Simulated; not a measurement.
CaAlSiH under changes of volume

One of the cells (17.462 Å³/atom); the others are scaled copies at fixed shape and fractional positions:

```xyz
4
Lattice="4.1433 0.0000 0.0000 -2.0716 3.5882 0.0000 0.0000 0.0000 4.6982" Properties=species:S:1:pos:R:3 pbc="T T T"
Ca    0.0000    0.0000    4.6979
Si    0.0000    2.3921    2.6587
Al    2.0716    1.1961    2.1476
H     2.0716    1.1961    0.3936
```

The cell comes from a database or a generator and needn't be the stable form of this composition.

* Program: an electronic-structure code
* Functional: PBE
* Potentials or basis: built-in PAW
* Cutoff: 420 eV (not typed: the program's choice for these potentials)
* k mesh: 8 × 8 × 6
* Occupations: fermi-dirac, width 0.05 eV
* Spin: no spin polarisation

```csv
volume (Å³/atom),energy over the lowest point (meV/atom),pressure (GPa),gap on the mesh (eV),largest force (eV/Å)
16.414,13.89,4.5,0.35,0.190
16.763,?,?,?,?
17.113,1.43,1.3,0.37,0.060
17.462,0.00,0.0,0.38,0.005
17.811,1.38,-1.2,0.38,0.055
18.160,5.30,-2.3,0.39,0.107
18.510,11.52,-3.3,0.39,0.155
```

Problem. What does the run at 16.763 Å³/atom give?

Solution. Energy over the lowest point 5.94 meV/atom; pressure 2.8 GPa; gap on the mesh 0.36 eV; largest force 0.123 eV/Å.

Worked out: A Birch-Murnaghan fit of order 3 (a polynomial in V^(-2/3)) to the other rows has its minimum at 17.46 Å³/atom with B0 = V·E''(V) = 64 GPa and B' = 4.0 at fixed shape and positions, which overstates the stiffness. It gives 5.95 meV/atom at 16.763 Å³/atom, against the run's 5.94, and -dE/dV = 2.8 GPa, against 2.8. 

Energies are extrapolated to zero smearing.

A mesh can miss the band edges.

Cost: 7 timed runs behind this (PBE single point; inputs of 4 atoms) needed 4 to 6.9 s of wall time each (median 6.1 s), on 2 threads of Intel Xeon at 2.7 GHz. Launch command: `dft run input.yaml --threads 2 --pin off --max-ram 5120MiB --backend cpu --events-out ev --progress --plain --runs-dir out`. The hosts were shared with other jobs. The program was a development build.
